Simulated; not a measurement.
# Be3Pd2S: one candidate of a structure search, part 2 of 4

Aim: relax a trial structure of Be3Pd2S and see where it ends.

DFT PBE, scalar-relativistic, plane waves, PAW. Earlier steps stand in the parts before.

## 4. Rough relaxation on the coarse mesh

input.yaml

```yaml
crystal:
  lattice:
    - [2.42590687, 1.40059799, 3.83913856]
    - [-2.42590687, 1.40059799, 3.83913856]
    - [0.0, -2.80119597, 3.83913856]
  atoms:
    - { symbol: Be, position: [0.0, 0.5, 0.0] }
    - { symbol: Be, position: [0.5, 0.0, 0.0] }
    - { symbol: Be, position: [0.0, 0.0, 0.5] }
    - { symbol: Pd, position: [0.62376601, 0.62376601, 0.62376601] }
    - { symbol: Pd, position: [0.37623399, 0.37623399, 0.37623399] }
    - { symbol: S, position: [0.0, 0.0, 0.0] }
basis:
  ecutwfc: 420
kpoints:
  mp_grid: { grid: [6, 6, 6] }
hamiltonian:
  xc: pbe
scf:
  occupations: { method: gaussian, width: 0.1 }
  lower_state_search: "off"
output:
  forces: true
  stress: true
  eigenvalues: true
relax:
  adjacent_minimum: "off"
  f_tol: 0.04
  max_steps: 70
  cell: { stress_tol: 0.4 }
```

Command:

```console
dft run input.yaml --threads 1 --pin off --max-ram 2560MiB --backend cpu --events-out ev --progress --plain --runs-dir out
```

The log of the run:

```text
Warning: RAYON_NUM_THREADS=1 ignored (pool sized by the plan → 1); use --threads N
Engine: dft, x86_64-unknown-linux-gnu
Pseudopotentials: kind: paw
Pseudopotential: Be, paw, valence charge 2, recommended cutoff 420 eV (normal), Be.paw
Pseudopotential: Pd, paw, valence charge 18, recommended cutoff 420 eV (normal), Pd.paw
Pseudopotential: S, paw, valence charge 6, recommended cutoff 420 eV (normal), S.paw
Functional definition: PBE
  parameter kappa = 0.804
  parameter beta = 0.06672455060314922
  exchange = pbe_x(kappa = kappa, mu = beta*pi^2/3)
  correlation = pbe_c(beta = beta)
Crystal: 6 atoms, lattice volume = 78.266 Å³
Basis set: ecut = 420 eV, 1495 PW (Γ), exchange–correlation on 64×64×64 points (8 copies of the dense FFT grid, shifted against one another)
Bands: 30, of which v1, the nominal top of the filled ones, is band 24 counted from 1 (23 counted from 0)
Symmetry: 12 space group operations
Space group: R-3m (ITA 166), of the structure as read, at distance tolerance 4.3e-5 Å
k-points: 32 of 216
Non-local potential: Be, projectors of the file, l = 0: 2, l = 1: 2, l = 2: 1
Non-local potential: Pd, projectors of the file, l = 0: 2, l = 1: 2, l = 2: 2, l = 3: 1
Non-local potential: S, projectors of the file, l = 0: 2, l = 1: 2, l = 2: 2
PAW form: soft (Blöchl's): semilocal exchange-correlation on the pseudo side does not see the compensation charge
PAW one-centre angular grid: Be, 110 points (default); XC on 64 Gauss nodes
PAW one-centre angular grid: Pd, 590 points (default); XC on 64 Gauss nodes
PAW one-centre angular grid: S, 110 points (default); XC on 64 Gauss nodes
Initial density: superposition of atomic densities (neutral atoms: chi_scale 0, normalization atom), corrected by the library's trained network
Initial wavefunctions: pseudopotential atomic-orbital guess
Functional: x = pbe(κ = 0.804, μ = 0.2195149727645171), c = pbe(β = 0.06672455060314922)
SCF iter   1: F=—  HF=-15126.202235 eV  |F-HF|=—  |Δ(HF+E_count)|=         —  Δρ=3.52e-3  dr2=6.72e-3  ethr=1.77e-3  ⟨swp⟩=5.8  Hψ=4166  notcnv=0
preconditioner: auto → Kerker (q_TF=auto, 2.515 Å⁻¹)  [metal: Δε(μ)=0.023 eV  Ē_g=7.174 eV  σ=0.100 eV  W_gap=0.13  n_scr=14 (ndim 8)  ℏωp=23.7 eV  f_vac=0.000  D(μ)=1.35/eV (n_scr^D=8)]
SCF iter   2: F=—  HF=-15126.201924 eV  |F-HF|=—  |Δ(HF+E_count)|=   3.11e-4  Δρ=1.86e-3  dr2=1.42e-3  ethr=1.40e-5  ⟨swp⟩=1.8  Hψ=1368  notcnv=0
SCF iter   3: F=—  HF=-15126.201920 eV  |F-HF|=—  |Δ(HF+E_count)|=   3.23e-6  Δρ=5.22e-4  dr2=2.12e-4  ethr=2.96e-6  ⟨swp⟩=2.4  Hψ=1462  notcnv=0
SCF iter   4: F=—  HF=-15126.201899 eV  |F-HF|=—  |Δ(HF+E_count)|=   2.17e-5  Δρ=1.69e-4  dr2=3.24e-5  ethr=4.41e-7  ⟨swp⟩=2.0  Hψ=1436  notcnv=0
SCF iter   5: F=—  HF=-15126.201904 eV  |F-HF|=—  |Δ(HF+E_count)|=   5.47e-6  Δρ=4.31e-5  dr2=2.67e-6  ethr=6.74e-8  ⟨swp⟩=1.5  Hψ=1182  notcnv=0
SCF iter   6: F=-15126.201904 eV  HF=-15126.201904 eV  |F-HF|=5.76e-8  |Δ(HF+E_count)|=   4.89e-7  Δρ=7.08e-6  dr2=8.05e-8  ethr=2.08e-10  ⟨swp⟩=5.9  Hψ=4058  notcnv=0
SCF 1 converged in 6 iterations: F = -15126.201904 eV  dr2 = 8.05e-8
relax step   1: F+E_penalty+E_count = -15126.20190360 eV  Δ(F+E_penalty+E_count) = +0.000e0 eV  max|allowed force component| = 1.761e-1 eV/Å  Δτ_max = 0.0000 Å  P = -12.920 GPa  Ω = 78.266 Å³  (6 SCF iters, dr2 threshold 1.00e-7 eV, accepted)
Crystal: 6 atoms, lattice volume = 67.593 Å³
Basis set: ecut = 420 eV, 1327 PW (Γ), exchange–correlation on 64×64×64 points (8 copies of the dense FFT grid, shifted against one another)
Initial density: handed on by an earlier stage of this run
Initial wavefunctions: those handed on with the density
iter 1 solved again at ethr=2.96e-3 eV; its pass at ethr=3.10e-3 eV (dr2=1.42e0 eV) is discarded
SCF iter   1: F=—  HF=-15126.898024 eV  |F-HF|=—  |Δ(HF+E_count)|=         —  Δρ=3.13e-2  dr2=1.44e0  ethr=2.96e-3  ⟨swp⟩=1.0  Hψ=4708  notcnv=0
preconditioner: auto → Kerker (q_TF=auto, 2.577 Å⁻¹)  [metal: Δε(μ)=0.052 eV  Ē_g=7.831 eV  σ=0.100 eV  W_gap=0.29  n_scr=14 (ndim 8)  ℏωp=25.5 eV  f_vac=0.000  D(μ)=1.65/eV (n_scr^D=14)]
SCF iter   2: F=—  HF=-15126.690786 eV  |F-HF|=—  |Δ(HF+E_count)|=   2.07e-1  Δρ=1.48e-2  dr2=3.77e-1  ethr=2.96e-3  ⟨swp⟩=2.0  Hψ=1124  notcnv=0
SCF iter   3: F=—  HF=-15126.607692 eV  |F-HF|=—  |Δ(HF+E_count)|=   8.31e-2  Δρ=3.31e-3  dr2=2.13e-2  ethr=7.86e-4  ⟨swp⟩=2.1  Hψ=1366  notcnv=0  defer=37
SCF iter   4: F=—  HF=-15126.602384 eV  |F-HF|=—  |Δ(HF+E_count)|=   5.31e-3  Δρ=6.59e-4  dr2=2.62e-4  ethr=4.44e-5  ⟨swp⟩=2.0  Hψ=1368  notcnv=0  defer=38
SCF iter   5: F=—  HF=-15126.602347 eV  |F-HF|=—  |Δ(HF+E_count)|=   3.76e-5  Δρ=1.12e-4  dr2=5.88e-6  ethr=5.45e-7  ⟨swp⟩=2.2  Hψ=1406  notcnv=0  defer=38
SCF iter   6: F=-15126.602347 eV  HF=-15126.602347 eV  |F-HF|=2.67e-9  |Δ(HF+E_count)|=   4.62e-7  Δρ=1.49e-5  dr2=1.13e-7  ethr=1.25e-9  ⟨swp⟩=8.1  Hψ=4162  notcnv=0
SCF 2 converged in 6 iterations: F = -15126.602347 eV  dr2 = 1.13e-7
relax step   2: F+E_penalty+E_count = -15126.60234701 eV  Δ(F+E_penalty+E_count) = -4.004e-1 eV  max|allowed force component| = 2.911e-1 eV/Å  Δτ_max = 0.0325 Å  P = +3.132 GPa  Ω = 67.593 Å³  energy of the carried Pulay correction = +2.775e-3 eV  (6 SCF iters, dr2 threshold 6.00e-7 eV, accepted)
Crystal: 6 atoms, lattice volume = 69.408 Å³
Basis set: ecut = 420 eV, 1363 PW (Γ), exchange–correlation on 64×64×64 points (8 copies of the dense FFT grid, shifted against one another)
iter 1 solved again at ethr=1.20e-4 eV; its pass at ethr=3.10e-3 eV (dr2=5.78e-2 eV) is discarded
SCF iter   1: F=—  HF=-15126.637054 eV  |F-HF|=—  |Δ(HF+E_count)|=         —  Δρ=6.70e-3  dr2=6.02e-2  ethr=1.20e-4  ⟨swp⟩=1.0  Hψ=4698  notcnv=0
preconditioner: auto → Kerker (q_TF=auto, 2.566 Å⁻¹)  [metal: Δε(μ)=0.049 eV  Ē_g=7.959 eV  σ=0.100 eV  W_gap=0.27  n_scr=14 (ndim 8)  ℏωp=25.2 eV  f_vac=0.000  D(μ)=1.79/eV (n_scr^D=14)]
SCF iter   2: F=—  HF=-15126.628208 eV  |F-HF|=—  |Δ(HF+E_count)|=   8.85e-3  Δρ=3.42e-3  dr2=1.75e-2  ethr=1.20e-4  ⟨swp⟩=1.0  Hψ=960  notcnv=0
SCF iter   3: F=—  HF=-15126.624026 eV  |F-HF|=—  |Δ(HF+E_count)|=   4.18e-3  Δρ=7.10e-4  dr2=9.52e-4  ethr=3.65e-5  ⟨swp⟩=2.2  Hψ=1306  notcnv=0
SCF iter   4: F=—  HF=-15126.623792 eV  |F-HF|=—  |Δ(HF+E_count)|=   2.35e-4  Δρ=1.80e-4  dr2=2.48e-5  ethr=1.98e-6  ⟨swp⟩=2.2  Hψ=1378  notcnv=0
SCF iter   5: F=—  HF=-15126.623824 eV  |F-HF|=—  |Δ(HF+E_count)|=   3.23e-5  Δρ=3.95e-5  dr2=6.12e-7  ethr=5.17e-8  ⟨swp⟩=2.0  Hψ=1443  notcnv=0
SCF iter   6: F=-15126.623824 eV  HF=-15126.623824 eV  |F-HF|=5.62e-9  |Δ(HF+E_count)|=   6.45e-8  Δρ=8.82e-6  dr2=3.80e-8  ethr=1.25e-9  ⟨swp⟩=4.9  Hψ=3478  notcnv=0
SCF 3 converged in 6 iterations: F = -15126.623824 eV  dr2 = 3.80e-8
relax step   3: F+E_penalty+E_count = -15126.62382403 eV  Δ(F+E_penalty+E_count) = -2.148e-2 eV  max|allowed force component| = 2.148e-2 eV/Å  Δτ_max = 0.0296 Å  P = -0.761 GPa  Ω = 69.408 Å³  energy of the carried Pulay correction = +2.275e-3 eV  (6 SCF iters, dr2 threshold 6.00e-7 eV, accepted)
Crystal: 6 atoms, lattice volume = 69.269 Å³
iter 1 solved again at ethr=1.01e-6 eV; its pass at ethr=3.10e-3 eV (dr2=4.86e-4 eV) is discarded
SCF iter   1: F=—  HF=-15126.629801 eV  |F-HF|=—  |Δ(HF+E_count)|=         —  Δρ=9.87e-4  dr2=4.11e-4  ethr=1.01e-6  ⟨swp⟩=2.1  Hψ=4889  notcnv=0
preconditioner: auto → Kerker (q_TF=auto, 2.567 Å⁻¹)  [metal: Δε(μ)=0.075 eV  Ē_g=7.916 eV  σ=0.100 eV  W_gap=0.40  n_scr=14 (ndim 8)  ℏωp=25.2 eV  f_vac=0.000  D(μ)=1.71/eV (n_scr^D=14)]
SCF iter   2: F=—  HF=-15126.629787 eV  |F-HF|=—  |Δ(HF+E_count)|=   1.40e-5  Δρ=5.55e-4  dr2=1.28e-4  ethr=8.56e-7  ⟨swp⟩=1.0  Hψ=960  notcnv=0
SCF iter   3: F=—  HF=-15126.629772 eV  |F-HF|=—  |Δ(HF+E_count)|=   1.53e-5  Δρ=1.04e-4  dr2=6.83e-6  ethr=2.67e-7  ⟨swp⟩=1.0  Hψ=960  notcnv=0
SCF iter   4: F=—  HF=-15126.629771 eV  |F-HF|=—  |Δ(HF+E_count)|=   9.34e-7  Δρ=2.61e-5  dr2=6.51e-7  ethr=1.42e-8  ⟨swp⟩=2.9  Hψ=1753  notcnv=0
iter 5 did not close the SCF: its close was put off for the readings that it lacked (scf_convergence_deferred on its scf_iter line)
SCF iter   5: F=-15126.629770 eV  HF=-15126.629770 eV  |F-HF|=1.20e-9  |Δ(HF+E_count)|=   1.44e-7  Δρ=5.49e-6  dr2=9.83e-9  ethr=1.36e-9  ⟨swp⟩=2.2  Hψ=1434  notcnv=0
SCF iter   6: F=-15126.629770 eV  HF=-15126.629770 eV  |F-HF|=5.22e-10  |Δ(HF+E_count)|=  3.29e-10  Δρ=1.08e-6  dr2=9.82e-10  ethr=2.05e-11  ⟨swp⟩=1.0  Hψ=2766  notcnv=0
SCF 4 converged in 6 iterations: F = -15126.629770 eV  dr2 = 9.82e-10
relax step   4: F+E_penalty+E_count = -15126.62977044 eV  Δ(F+E_penalty+E_count) = -5.946e-3 eV  max|allowed force component| = 4.051e-2 eV/Å  Δτ_max = 0.0054 Å  P = -0.458 GPa  Ω = 69.269 Å³  energy of the carried Pulay correction = +2.313e-3 eV  (6 SCF iters, dr2 threshold 6.00e-7 eV, accepted)
Crystal: 6 atoms, lattice volume = 68.709 Å³
Basis set: ecut = 420 eV, 1355 PW (Γ), exchange–correlation on 64×64×64 points (8 copies of the dense FFT grid, shifted against one another)
iter 1 solved again at ethr=4.60e-5 eV; its pass at ethr=3.10e-3 eV (dr2=2.21e-2 eV) is discarded
SCF iter   1: F=—  HF=-15126.644149 eV  |F-HF|=—  |Δ(HF+E_count)|=         —  Δρ=7.83e-3  dr2=2.15e-2  ethr=4.60e-5  ⟨swp⟩=1.2  Hψ=4876  notcnv=0
preconditioner: auto → Kerker (q_TF=auto, 2.570 Å⁻¹)  [metal: Δε(μ)=0.007 eV  Ē_g=7.988 eV  σ=0.100 eV  W_gap=0.04  n_scr=14 (ndim 8)  ℏωp=25.3 eV  f_vac=0.000  D(μ)=2.58/eV (n_scr^D=14)]
SCF iter   2: F=—  HF=-15126.641619 eV  |F-HF|=—  |Δ(HF+E_count)|=   2.53e-3  Δρ=4.35e-3  dr2=6.87e-3  ethr=4.48e-5  ⟨swp⟩=1.0  Hψ=960  notcnv=0
SCF iter   3: F=—  HF=-15126.640773 eV  |F-HF|=—  |Δ(HF+E_count)|=   8.46e-4  Δρ=6.64e-4  dr2=2.84e-4  ethr=1.43e-5  ⟨swp⟩=2.6  Hψ=1533  notcnv=0
SCF iter   4: F=—  HF=-15126.640767 eV  |F-HF|=—  |Δ(HF+E_count)|=   5.30e-6  Δρ=1.76e-4  dr2=3.35e-5  ethr=5.92e-7  ⟨swp⟩=2.0  Hψ=1522  notcnv=0
SCF iter   5: F=—  HF=-15126.640760 eV  |F-HF|=—  |Δ(HF+E_count)|=   7.64e-6  Δρ=4.68e-5  dr2=6.99e-7  ethr=6.98e-8  ⟨swp⟩=2.1  Hψ=1409  notcnv=0
SCF iter   6: F=-15126.640760 eV  HF=-15126.640760 eV  |F-HF|=5.20e-8  |Δ(HF+E_count)|=   3.69e-8  Δρ=8.80e-6  dr2=7.73e-8  ethr=1.25e-9  ⟨swp⟩=5.0  Hψ=3508  notcnv=0
SCF 5 converged in 6 iterations: F = -15126.640760 eV  dr2 = 7.73e-8
relax step   5: F+E_penalty+E_count = -15126.64075976 eV  Δ(F+E_penalty+E_count) = -1.099e-2 eV  max|allowed force component| = 1.446e-1 eV/Å  Δτ_max = 0.0582 Å  P = +0.975 GPa  Ω = 68.709 Å³  energy of the carried Pulay correction = +2.466e-3 eV  (6 SCF iters, dr2 threshold 6.00e-7 eV, accepted)
Crystal: 6 atoms, lattice volume = 69.110 Å³
iter 1 solved again at ethr=3.92e-6 eV; its pass at ethr=3.10e-3 eV (dr2=1.88e-3 eV) is discarded
SCF iter   1: F=—  HF=-15126.645217 eV  |F-HF|=—  |Δ(HF+E_count)|=         —  Δρ=1.48e-3  dr2=2.16e-3  ethr=3.92e-6  ⟨swp⟩=2.0  Hψ=4619  notcnv=0
preconditioner: auto → Kerker (q_TF=auto, 2.567 Å⁻¹)  [metal: Δε(μ)=0.027 eV  Ē_g=7.959 eV  σ=0.100 eV  W_gap=0.15  n_scr=14 (ndim 8)  ℏωp=25.3 eV  f_vac=0.000  D(μ)=2.58/eV (n_scr^D=14)]
SCF iter   2: F=—  HF=-15126.644903 eV  |F-HF|=—  |Δ(HF+E_count)|=   3.14e-4  Δρ=6.98e-4  dr2=4.89e-4  ethr=3.92e-6  ⟨swp⟩=1.0  Hψ=960  notcnv=0
SCF iter   3: F=—  HF=-15126.644827 eV  |F-HF|=—  |Δ(HF+E_count)|=   7.62e-5  Δρ=1.73e-4  dr2=3.83e-5  ethr=1.02e-6  ⟨swp⟩=1.6  Hψ=1149  notcnv=0
SCF iter   4: F=—  HF=-15126.644820 eV  |F-HF|=—  |Δ(HF+E_count)|=   7.60e-6  Δρ=4.03e-5  dr2=9.25e-7  ethr=7.98e-8  ⟨swp⟩=2.2  Hψ=1294  notcnv=0
iter 5 did not close the SCF: its close was put off for the readings that it lacked (scf_convergence_deferred on its scf_iter line)
SCF iter   5: F=-15126.644819 eV  HF=-15126.644819 eV  |F-HF|=1.28e-8  |Δ(HF+E_count)|=   2.13e-7  Δρ=8.76e-6  dr2=3.46e-8  ethr=1.93e-9  ⟨swp⟩=2.3  Hψ=1576  notcnv=0
SCF iter   6: F=-15126.644819 eV  HF=-15126.644819 eV  |F-HF|=8.15e-10  |Δ(HF+E_count)|=  2.64e-10  Δρ=2.11e-6  dr2=2.29e-9  ethr=7.21e-11  ⟨swp⟩=1.2  Hψ=2680  notcnv=0
SCF 6 converged in 6 iterations: F = -15126.644819 eV  dr2 = 2.29e-9
relax step   6: F+E_penalty+E_count = -15126.64481944 eV  Δ(F+E_penalty+E_count) = -4.060e-3 eV  max|allowed force component| = 1.290e-2 eV/Å  Δτ_max = 0.0045 Å  P = +0.092 GPa  Ω = 69.110 Å³  energy of the carried Pulay correction = +2.356e-3 eV  (6 SCF iters, dr2 threshold 6.00e-7 eV, accepted)
Basis set: ecut = 420 eV, 1355 PW (Γ), exchange–correlation on 60×60×60 points (8 copies of the dense FFT grid, shifted against one another)
Initial wavefunctions: pseudopotential atomic-orbital guess (no wavefunctions were taken with the density)
iter 1 solved again at ethr=1.13e-6 eV; its pass at ethr=3.10e-3 eV (dr2=5.42e-4 eV) is discarded
SCF iter   1: F=—  HF=-15126.641949 eV  |F-HF|=—  |Δ(HF+E_count)|=         —  Δρ=2.88e-4  dr2=9.50e-6  ethr=1.13e-6  ⟨swp⟩=2.4  Hψ=6051  notcnv=0
preconditioner: auto → Kerker (q_TF=auto, 2.567 Å⁻¹)  [metal: Δε(μ)=0.029 eV  Ē_g=7.950 eV  σ=0.100 eV  W_gap=0.16  n_scr=14 (ndim 8)  ℏωp=25.3 eV  f_vac=0.000  D(μ)=2.56/eV (n_scr^D=14)]
SCF iter   2: F=—  HF=-15126.641904 eV  |F-HF|=—  |Δ(HF+E_count)|=   4.56e-5  Δρ=1.45e-4  dr2=2.58e-6  ethr=1.98e-8  ⟨swp⟩=2.0  Hψ=1656  notcnv=0
SCF iter   3: F=—  HF=-15126.641901 eV  |F-HF|=—  |Δ(HF+E_count)|=   2.54e-6  Δρ=2.45e-5  dr2=8.22e-8  ethr=5.38e-9  ⟨swp⟩=3.0  Hψ=1904  notcnv=0
iter 4 did not close the SCF: its close was put off for the readings that it lacked (scf_convergence_deferred on its scf_iter line)
SCF iter   4: F=-15126.641901 eV  HF=-15126.641901 eV  |F-HF|=1.04e-9  |Δ(HF+E_count)|=   9.76e-8  Δρ=2.54e-6  dr2=1.69e-9  ethr=1.71e-10  ⟨swp⟩=2.2  Hψ=1463  notcnv=0
iter 5 did not close the SCF: its close was put off for the readings that it lacked (scf_convergence_deferred on its scf_iter line)
SCF iter   5: F=-15126.641901 eV  HF=-15126.641901 eV  |F-HF|=4.18e-11  |Δ(HF+E_count)|=   1.38e-9  Δρ=3.96e-7  dr2=1.15e-10  ethr=3.51e-12  ⟨swp⟩=2.4  Hψ=1649  notcnv=0
SCF iter   6: F=-15126.641901 eV  HF=-15126.641901 eV  |F-HF|=3.64e-12  |Δ(HF+E_count)|=  1.27e-11  Δρ=8.49e-8  dr2=7.74e-12  ethr=1.00e-12  ⟨swp⟩=2.0  Hψ=2469  notcnv=0
SCF 7 converged in 6 iterations: F = -15126.641901 eV  dr2 = 7.74e-12
relax step   7: F+E_penalty+E_count = -15126.64190121 eV  Δ(F+E_penalty+E_count) = +2.918e-3 eV  max|allowed force component| = 1.336e-2 eV/Å  Δτ_max = 0.0000 Å  P = +0.108 GPa  Ω = 69.110 Å³  stress off target by 1.77e-1 GPa  SCF on the basis re-selected at this cell (its energy is not comparable with the rows above)  (6 SCF iters)
basis re-selected at this cell: Δ(F+E_penalty+E_count) = +2.918e-3 eV, ΔP = +0.016 GPa vs the last step (what re-selecting the basis moved, of the pressure what is left beyond the Pulay correction that the steps carried, after the strain that the cell walked since its last selection, with what the two solves' SCF thresholds leave and, on support functions, any second-order correction that the steps lacked; it is no measure of the basis error at this ecutwfc). The dense FFT grid was sized anew with the basis: this SCF ran on 30×30×30 points, the steps before it on 32×32×32, so part of this shift can come from that change (see relax.cell in the input reference). This SCF's stress stands 1.77e-1 GPa from its target on what of the cell is left free (relax.cell.stress_tol is 4.00e-1 GPa) and its largest allowed force component is 1.34e-2 eV/Å (relax.f_tol is 4.00e-2 eV/Å): within both
SCF converged after 6 iterations
Free energy (F): -15126.641901 eV
Harris-Foulkes:  -15126.641901 eV  (|F-HF|=3.64e-12)
Internal energy: -15126.629118 eV  (E = F + TS)
E sigma→0 (E₀):  -15126.635510 eV
Entropy (-TS):   -0.012783 eV (-2.131 meV/atom)
Fermi energy:    14.442675 eV
--- Per-component energies (eV) ---
  E_band       = -411.997743
  E_kinetic    = 1194.617481
  E_local      = -5251.120558  (includes V_loc(G=0)·N_el)
  E_nonlocal   = 475.903060
  E_hartree    = 2205.285228
  E_xc         = -494.055678
  E_vxc        = -573.770357  (∫ρ·V_xc dr)
  E_paw        = -8279.329828  (= ΣΔE_a)
  E_vpaw       = -668.198395  (= ΣTr[D̂ρ^β])
  E_aug_tail   = 0.000421  (compensation charges beyond the density's cutoff)
  E_ewald      = -4977.929244
  E_smearing   = -0.012783  (= −TS)
  E_closure    = -0.000000  (closes the sum)
  Σ components = -15126.641901   (vs F -15126.641901, Δ=0.00e0)
--- Forces (eV/Å), atoms counted from 1 ---
  atom   1  Be     0.00000000    -0.00000000    -0.00000000
  atom   2  Be    -0.00000000    -0.00000000    -0.00000000
  atom   3  Be     0.00000000    -0.00000000     0.00000000
  atom   4  Pd    -0.00000000     0.00000000     0.01336482
  atom   5  Pd     0.00000000    -0.00000000    -0.01336482
  atom   6  S     -0.00000000     0.00000000     0.00000000
  max |Σ_I F_I| component: 2.10e-30 eV/Å
--- Stress (GPa, compression-positive) ---
        0.072849       0.000000       0.000000
        0.000000       0.072849       0.000000
        0.000000       0.000000       0.176838
  P = ⅓ Tr σ = 0.1075 GPa (1.075 kbar)
--- Band table (eV; the first three rows and the last of 32) ---
  k-point 0: bands = ["-70.5331", "-70.5070", "-36.3441", "-36.2867", "-36.2867", "-36.2362", "-36.2068", "-36.2068", "-1.5357", "6.7713", "7.2706", "7.2706", "8.2283", "9.3915", "9.3915", "10.0080", "10.0080", "10.1961", "11.0020", "12.1256", "12.1256", "13.5360", "13.5360", "15.4629", "16.3294", "16.3294", "16.6026", "17.8791", "17.8791", "18.1591"]
  k-point 1: bands = ["-70.5319", "-70.5081", "-36.3452", "-36.2887", "-36.2865", "-36.2337", "-36.2087", "-36.2048", "-1.4643", "6.3541", "6.9469", "7.3786", "8.8090", "9.2480", "9.4152", "10.0763", "10.1227", "10.3049", "11.4259", "12.1077", "12.1245", "12.9408", "13.1963", "15.0034", "16.2617", "16.4756", "16.6234", "17.1283", "17.6309", "18.7776"]
  k-point 2: bands = ["-70.5292", "-70.5108", "-36.3476", "-36.2924", "-36.2854", "-36.2287", "-36.2129", "-36.2012", "-1.3150", "5.6126", "6.9540", "7.6218", "8.7921", "9.0565", "9.7416", "10.2513", "10.3745", "10.5046", "11.9621", "11.9627", "12.1430", "12.4338", "12.6595", "14.5893", "15.2517", "16.3491", "16.8597", "17.6748", "18.1102", "19.7017"]
  k-point 31: bands = ["-70.5237", "-70.5164", "-36.3473", "-36.2977", "-36.2977", "-36.2341", "-36.1960", "-36.1960", "-1.2797", "5.1218", "7.1206", "7.1206", "9.5622", "10.1311", "10.1311", "10.4291", "10.9358", "10.9358", "11.6135", "11.6135", "11.7607", "13.2563", "13.2563", "13.6139", "13.6139", "14.0932", "16.9657", "17.7729", "17.7729", "18.5802"]
--- Relaxed structure (6 steps of the walk, 6 accepted, 1 SCFs on fresh bases) ---
  F+E_penalty+E_count = -15126.64190121 eV   max|allowed force component| = 1.336e-2 eV/Å   (the final SCF, on the basis selected at the relaxed cell)
  cell:  # Å, volume = 69.1100 Å³
    - [2.375635188441511, 1.3715736170776902, 3.5350088629814036]
    - [-2.375635188441511, 1.3715736170776902, 3.5350088629814036]
    - [7.140001429485554e-34, -2.743147229551471, 3.5350088647677076]
  atoms:
    - { symbol: Be, position: [2.7755575615628914e-17, 0.5, 0.0] }
    - { symbol: Be, position: [0.5, 2.7755575615628914e-17, 0.0] }
    - { symbol: Be, position: [0.0, 0.0, 0.5] }
    - { symbol: Pd, position: [0.6294234534646687, 0.6294234534646687, 0.6294234534646688] }
    - { symbol: Pd, position: [0.3705765465353312, 0.3705765465353312, 0.3705765465353312] }
    - { symbol: S, position: [-5.522638864135708e-19, -5.522638864135709e-19, -5.522638865101806e-19] }
```

It took 20 s on 1 thread of Intel Xeon Platinum 8488C (Sapphire Rapids), shared host; peak memory 0.44 GiB.

Step by step:

```csv
step,energy from step 1 (eV/cell),largest force component (eV/Å),pressure (GPa),volume (Å³)
1,0.0000,0.1761,-12.92,78.27
2,-0.4004,0.2911,3.13,67.59
3,-0.4219,0.0215,-0.76,69.41
4,-0.4279,0.0405,-0.46,69.27
5,-0.4389,0.1446,0.98,68.71
6,-0.4429,0.0129,0.09,69.11
7,-0.4400,0.0134,0.11,69.11
```

Step 1 is the start. Step 7 repeats the geometry before it on a plane-wave basis chosen anew for that cell, so its energy need not be comparable with the rows above.

Lengths and angles in the start's conventional setting:

|  | before | after | change |
| --- | --- | --- | --- |
| a (Å) | 4.852 | 4.751 | -2.1 % |
| b (Å) | 4.852 | 4.751 | -2.1 % |
| c (Å) | 11.517 | 10.605 | -7.9 % |
| volume (Å³/atom) | 13.04 | 11.52 | -11.7 % |
| shortest distance (Å) | 2.376 | 2.237 | -5.8 % |
| space group (0.01 Å) | R-3m | R-3m | same |

The run keeps the 12 symmetry operations of the start, so it could not have lowered the symmetry.

(Continued in part 3 of 4.)
